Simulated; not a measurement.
**Tl3Cu: the effect of target pressure**

The system is Tl3Cu.

```
CELL_PARAMETERS angstrom
4.71700 0.00000 0.00000
0.00000 4.71700 0.00000
0.00000 0.00000 4.71700
ATOMIC_POSITIONS crystal
Tl 0.50000 0.50000 0.00000
Tl 0.50000 0.00000 0.50000
Tl 0.00000 0.50000 0.50000
Cu 0.00000 0.00000 0.00000
```

The cell comes from a database or a generator and needn't be the stable form of this composition.

Alike in all runs:

* Program: an electronic-structure code
* Task: relaxation of cell and atoms
* Functional: PBE
* Potentials or basis: built-in PAW
* Cutoff: 420 eV (not typed: the program's choice for these potentials)
* k mesh: 6 × 6 × 6
* Occupations: fermi-dirac, width 0.05 eV
* Spin: no spin polarisation

Each run relaxes the cell or the atoms first.

One run gave: relaxed volume 26.24 Å³/atom. Which target pressure did it use?
A. 2 GPa
B. 0 GPa
C. 20 GPa
D. 5 GPa
E. 10 GPa

B.

| target pressure | relaxed volume (Å³/atom) |
| --- | --- |
| 0 GPa | 26.24 |
| 2 GPa | 24.89 |
| 5 GPa | 23.40 |
| 10 GPa | 21.75 |
| 20 GPa | 19.73 |
| 30 GPa | 18.43 |

Caveats: the plane-wave basis is chosen anew once the cell has moved, so the energies of steps on either side of that aren't comparable; the volume moved by over 15 % (some runs).

Run times: 6 timed runs behind this (PBE cell relaxation; inputs of 4 atoms) took 6.3 to 21 s of wall time each (median 16 s), on 2 threads of Arm Neoverse V1. Launch command: `dft run input.yaml --threads 2 --pin off --max-ram 5632MiB --backend cpu --events-out ev --progress --plain --runs-dir out`. The hosts were shared, so the times are rough. The program was a development build.
